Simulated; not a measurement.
# C2H6FGaO: a spread of methods and bases, part 2 of 2

Gaussian basis; the settings change from run to run. Earlier steps stand in the parts before.

## (8) PBE0-DH/def2-TZVPD

Options: multiplicity 3, density fitting with cc-pVTZ-jkfit, a grid of angular degree 47, the search for lower states set to off.

Input file in.yaml:

```yaml
crystal:
  periodic: [false, false, false]
  atoms:
    - {symbol: C, position_ang: [0.005335, -0.116760, 1.965637]}
    - {symbol: O, position_ang: [0.528559, 0.895824, 1.145922]}
    - {symbol: Ga, position_ang: [0.453252, 0.855675, -0.624612]}
    - {symbol: C, position_ang: [-0.310735, -0.509743, -1.778236]}
    - {symbol: F, position_ang: [1.192029, 2.297072, -1.293828]}
    - {symbol: H, position_ang: [0.794211, -0.515237, 2.612488]}
    - {symbol: H, position_ang: [-0.423872, -0.959670, 1.406025]}
    - {symbol: H, position_ang: [-0.783513, 0.291000, 2.607035]}
    - {symbol: H, position_ang: [-1.334184, -0.235407, -2.040675]}
    - {symbol: H, position_ang: [0.271699, -0.579770, -2.696944]}
    - {symbol: H, position_ang: [-0.327281, -1.480085, -1.282211]}
basis:
  gaussian: {orbitals: def2-TZVPD, fitting: {mean_field: cc-pVTZ-jkfit}, final_grid: {core_spheres: 20, valence_spheres: 16, degree: 47}}
magnetization: {spin_polarized: true, initial_magnetization: 2}
hamiltonian: {xc: {name: PBE0-DH}}
scf: {lower_state_search: off}
output: {forces: true}
```

Command:

```
> dft run in.yaml --threads 2 --pin off --events-out ev --progress --plain --max-ram 22528MiB --backend cpu
```

Output, shortened:

```text
Functional definition: PBE0-DH
  name "PBE0-DH"
  cite "Brémond & Adamo, J. Chem. Phys. 135, 024106 (2011) doi:10.1063/1.3604569"
  cite "Perdew, Burke & Ernzerhof, Phys. Rev. Lett. 77, 3865 (1996) doi:10.1103/PhysRevLett.77.3865"
[...]
703 factors; integrals over basis functions are off by at most 8.4e-1 eV
[...]
mean field -59291.00883478 eV, -2178.9043857888 hartree, gradient 2.8e-6 eV, S^2 2.008532; 0 other end points of the search recorded, 0 dependent functions left out
13 core orbitals not correlated: weight in the atoms' cores, before any rotation towards them, 1.000 or more for the frozen orbitals, at most 0.000 for the correlated occupied ones
reference -59291.00887558 eV, -2178.9043872883 hartree; 21, 19 occupied and 228, 230 virtual orbitals, 703 factors
second order -34.15583659 eV of doubles, -0.00000000 eV of singles
[...]
Atom 2 at     0.453252     0.855675    -0.624612 Å, force     2.045878    -1.196622    -5.065701 eV/Å
Atom 3 at    -0.310735    -0.509743    -1.778236 Å, force    -1.120556    -0.073035    -0.355487 eV/Å
Atom 4 at     1.192029     2.297072    -1.293828 Å, force    -0.430866     0.653557    -0.057102 eV/Å
Atom 5 at     0.794211    -0.515237     2.612488 Å, force     0.122784     0.459751     0.076437 eV/Å
Atom 6 at    -0.423872    -0.959670     1.406025 Å, force     0.207289     0.406921    -0.141421 eV/Å
Atom 7 at    -0.783513     0.291000     2.607035 Å, force     0.252070     0.465814     0.093742 eV/Å
Atom 8 at    -1.334184    -0.235407    -2.040675 Å, force    -0.236682    -0.170258    -0.212902 eV/Å
Atom 9 at     0.271699    -0.579770    -2.696944 Å, force     0.115715     0.124914     0.103679 eV/Å
Atom 10 at    -0.327281    -1.480085    -1.282211 Å, force     0.064815     0.123908     0.029394 eV/Å
Dipole moment:    -0.826615    -0.533591     1.006823 e Å
Checks for a lower state left out: starts, cluster_reference, orbital_swaps, neighbouring_geometries, increment
```

It took 81 s on 2 threads of AMD EPYC 7R13, shared host; peak memory 1.2 GiB.

Largest force 6.022 eV/Å, dipole 6.76 D, ⟨S²⟩ 2.009.

## (9) BLYP/def2-mTZVP

This run has charge -1, multiplicity 2, D4 dispersion, the search for lower states set to off.

Edit in.yaml of step 8 so:

```diff
@@ -15,5 +15,6 @@
 basis:
-  gaussian: {orbitals: def2-TZVPD, fitting: {mean_field: cc-pVTZ-jkfit}, final_grid: {core_spheres: 20, valence_spheres: 16, degree: 47}}
-magnetization: {spin_polarized: true, initial_magnetization: 2}
-hamiltonian: {xc: {name: PBE0-DH}}
+  gaussian: {orbitals: def2-mTZVP}
+total_charge: -1
+magnetization: {spin_polarized: true, initial_magnetization: 1}
+hamiltonian: {xc: {name: BLYP}, dispersion: d4}
 scf: {lower_state_search: off}
```

The command is unchanged.

Output, shortened:

```text
Functional definition: BLYP
  name "BLYP"
  cite "Becke, Phys. Rev. A 38, 3098 (1988) doi:10.1103/PhysRevA.38.3098"
  cite "Lee, Yang & Parr, Phys. Rev. B 37, 785 (1988) doi:10.1103/PhysRevB.37.785"
[...]
1302 factors; their error is unknown
[...]
mean field -59317.10373445 eV, -2179.8633556640 hartree, gradient 4.0e-6 eV, S^2 0.750873; 0 other end points of the search recorded, 0 dependent functions left out
[...]
reference -59317.10413757 eV, -2179.8633704785 hartree; 34, 33 occupied and 101, 102 virtual orbitals, 1302 factors
Total energy: -59317.59125606 eV, -2179.8812717527 hartree
Atom 0 at     0.005335    -0.116760     1.965637 Å, force     0.003133     0.012437     0.257442 eV/Å
Atom 1 at     0.528559     0.895824     1.145922 Å, force     0.311250     0.543565     2.042228 eV/Å
Atom 2 at     0.453252     0.855675    -0.624612 Å, force    -0.359236    -0.877361    -0.590902 eV/Å
Atom 3 at    -0.310735    -0.509743    -1.778236 Å, force    -0.381425    -0.704870    -0.655384 eV/Å
Atom 4 at     1.192029     2.297072    -1.293828 Å, force     1.020265     2.081329    -0.967038 eV/Å
Atom 5 at     0.794211    -0.515237     2.612488 Å, force     0.223632    -0.234038     0.270348 eV/Å
Atom 6 at    -0.423872    -0.959670     1.406025 Å, force    -0.170343    -0.347201    -0.190651 eV/Å
Atom 7 at    -0.783513     0.291000     2.607035 Å, force    -0.320934     0.056847     0.273181 eV/Å
Atom 8 at    -1.334184    -0.235407    -2.040675 Å, force    -0.612595     0.149103    -0.131843 eV/Å
Atom 9 at     0.271699    -0.579770    -2.696944 Å, force     0.292197    -0.137684    -0.498719 eV/Å
Atom 10 at    -0.327281    -1.480085    -1.282211 Å, force    -0.005946    -0.542127     0.191338 eV/Å
Dipole moment:    -0.076298    -0.206911     0.357270 e Å
Checks for a lower state left out: stability, starts, cluster_reference, orbital_swaps, neighbouring_geometries, increment
```

Wall time 3.1 s (2 threads of AMD EPYC 7R13, shared host).

Largest force 2.512 eV/Å, ⟨S²⟩ 0.751.

## (10) B97M-V/aug-cc-pVTZ

This run has multiplicity 3, a point charge of 1.00 e beside it.

Edit in.yaml of step 9 so:

```diff
@@ -15,7 +15,5 @@
 basis:
-  gaussian: {orbitals: def2-mTZVP}
-total_charge: -1
-magnetization: {spin_polarized: true, initial_magnetization: 1}
-hamiltonian: {xc: {name: BLYP}, dispersion: d4}
-scf: {lower_state_search: off}
+  gaussian: {orbitals: aug-cc-pVTZ, point_charges: [{charge: 1.00, position_ang: [3.926, 0.129, 0.797]}]}
+magnetization: {spin_polarized: true, initial_magnetization: 2}
+hamiltonian: {xc: {name: B97M-V}}
 output: {forces: true}
```

Command:

```
> dft run in.yaml --threads 2 --pin off --events-out ev --progress --plain --max-ram 22528MiB --backend cuda --devices 0, --max-vram 18GiB
```

Output:

```text
Functional definition: B97M-V
  name "B97M-V"
  cite "Mardirossian & Head-Gordon, J. Chem. Phys. 142, 074111 (2015) doi:10.1063/1.4907719"
  cite "Becke, J. Chem. Phys. 107, 8554 (1997) doi:10.1063/1.475007"
  cite "Vydrov & Van Voorhis, J. Chem. Phys. 133, 244103 (2010) doi:10.1063/1.3521275"
  # Of w^i u^j: cxij and so on, Table III.
  parameter cx00 = 1.000
  parameter cx01 = 1.308
  parameter cx02 = 1.901
  parameter cx10 = 0.416
  parameter cx11 = 3.070
  parameter css00 = 1.000
  parameter css02 = -1.855
  parameter css10 = -5.668
  parameter css32 = -20.497
  parameter css42 = -20.364
  parameter cos00 = 1.000
  parameter cos01 = 1.573
  parameter cos03 = -6.298
  parameter cos10 = 2.535
  parameter cos32 = -6.427
  parameter b = 6.0
  parameter c = 0.01
  gx(w, u) = cx00 + cx01*u + cx02*u^2 + (cx10 + cx11*u)*w
  gss(w, u) = css00 + css02*u^2 + css10*w + (css32*w^3 + css42*w^4)*u^2
  gos(w, u) = cos00 + cos01*u + cos03*u^3 + cos10*w + cos32*w^3*u^2
  exchange = spin_sum(e_x_unif_s*gx(b97_w, b97_u_x))
  correlation = spin_sum(e_c_pw_mod_same_spin*gss(b97_w, b97_u_same))
      + integral(e_c_pw_mod_opposite_spin*gos(b97_w_opposite, b97_u_opposite)) + vv10(b, c)
1640 factors; their error is unknown
mean field evaluation 1: about -59290.9270 eV, gradient 5.7e1 eV
mean field evaluation 2: about -59233.7225 eV, gradient 1.2e2 eV
mean field evaluation 4: about -59302.8396 eV, gradient 2.0e1 eV
mean field evaluation 8: about -59304.7834 eV, gradient 1.6e0 eV
mean field evaluation 16: about -59304.7623 eV, gradient 2.9e-1 eV
mean field evaluation 32: about -59304.7626 eV, gradient 1.5e-4 eV
mean field evaluation 64: about -59300.7591 eV, gradient 7.5e0 eV
mean field evaluation 96: about -59304.5889 eV, gradient 2.9e0 eV
a density is far from that of the atoms, so the factors are made again for it
2307 factors; integrals over basis functions are off by at most 7.6e-4 eV
mean field -59304.76241093 eV, -2179.4098203900 hartree, gradient 1.2e-5 eV, S^2 2.004973; 0 other end points of the search recorded, 0 dependent functions left out
the calculation of the forces begins
reference -59304.76261961 eV, -2179.4098280586 hartree; 34, 32 occupied and 347, 349 virtual orbitals, 2307 factors
Total energy: -59304.76261961 eV, -2179.4098280586 hartree
Atom 0 at     0.005335    -0.116760     1.965637 Å, force     0.942032    -0.435259     0.155832 eV/Å
Atom 1 at     0.528559     0.895824     1.145922 Å, force    -0.343894    -0.861271     2.368498 eV/Å
Atom 2 at     0.453252     0.855675    -0.624612 Å, force     1.876513     0.379468    -2.384286 eV/Å
Atom 3 at    -0.310735    -0.509743    -1.778236 Å, force    -0.708216    -0.849084    -0.464775 eV/Å
Atom 4 at     1.192029     2.297072    -1.293828 Å, force    -0.309429    -0.463842     0.451354 eV/Å
Atom 5 at     0.794211    -0.515237     2.612488 Å, force    -0.243123     0.361533    -0.069567 eV/Å
Atom 6 at    -0.423872    -0.959670     1.406025 Å, force    -0.170525     0.521257    -0.036244 eV/Å
Atom 7 at    -0.783513     0.291000     2.607035 Å, force    -0.135767     0.184897    -0.114249 eV/Å
Atom 8 at    -1.334184    -0.235407    -2.040675 Å, force     0.148781     0.245187     0.212810 eV/Å
Atom 9 at     0.271699    -0.579770    -2.696944 Å, force     0.182902     0.256953     0.352896 eV/Å
Atom 10 at    -0.327281    -1.480085    -1.282211 Å, force     0.121856     0.256488     0.043148 eV/Å
Dipole moment:    -3.054598    -0.541010    -0.178701 e Å
```

Run time: 32 s. Hardware: 1 × H100 (card shared with other runs) with 2 threads of AMD EPYC 7R13, shared host; peak host memory 1.3 GiB.

Largest force 3.058 eV/Å, dipole 14.92 D, ⟨S²⟩ 2.005.

## (11) The runs in one table

```
             level  charge  multiplicity               geometry  functions  energy (eV)   time
     SVWN5/cc-pVTZ       1             2                 shaken        247   -59170.703   18 s
     revPBE/STO-3G       0             1                relaxed         44   -58600.191  3.9 s
   r2SCANh/pcseg-2       0             1                relaxed        247   -59315.032   12 s
   RPBE/cc-pVTZ-DK       1             2                relaxed        247   -59830.079   10 s
   r2SCANh/cc-pVDZ       0             1                relaxed        113   -59310.423  7.5 s
  PBE-QIDH/cc-pVTZ       0             1                 shaken        247   -59293.677   33 s
PBE0-DH/def2-TZVPD       0             3                relaxed        262   -59295.278   81 s
   BLYP/def2-mTZVP      -1             2                relaxed        135   -59317.591  3.1 s
B97M-V/aug-cc-pVTZ       0             3  relaxed, point charge        381   -59304.763   32 s
```

## (12) Outcome

This closing draws on all 2 parts.

| quantity | value |
| --- | --- |
| runs | 9 |
| quickest | BLYP/def2-mTZVP, 3.1 s |
| slowest | PBE0-DH/def2-TZVPD, 81 s |
| spread of total energies, same state and geometry | 714.8 eV |
| dipole, same state and geometry | 1.13 to 3.81 D |

**Reading.** Run time spans a factor of 26, from BLYP/def2-mTZVP to PBE0-DH/def2-TZVPD. The jobs differ in tasks and options as well as level. Total energies at one charge and spin differ by 715 eV between levels, so only differences within one level mean anything. At the PBE0-D4/def2-TZVP geometry and in the same state, runs without warnings or point charges leave forces up to 5.81 eV/Å (revPBE/STO-3G), against 7.0 eV/Å where the atoms were moved. At that geometry and state the dipole changes by 238 % between the lowest and highest value.
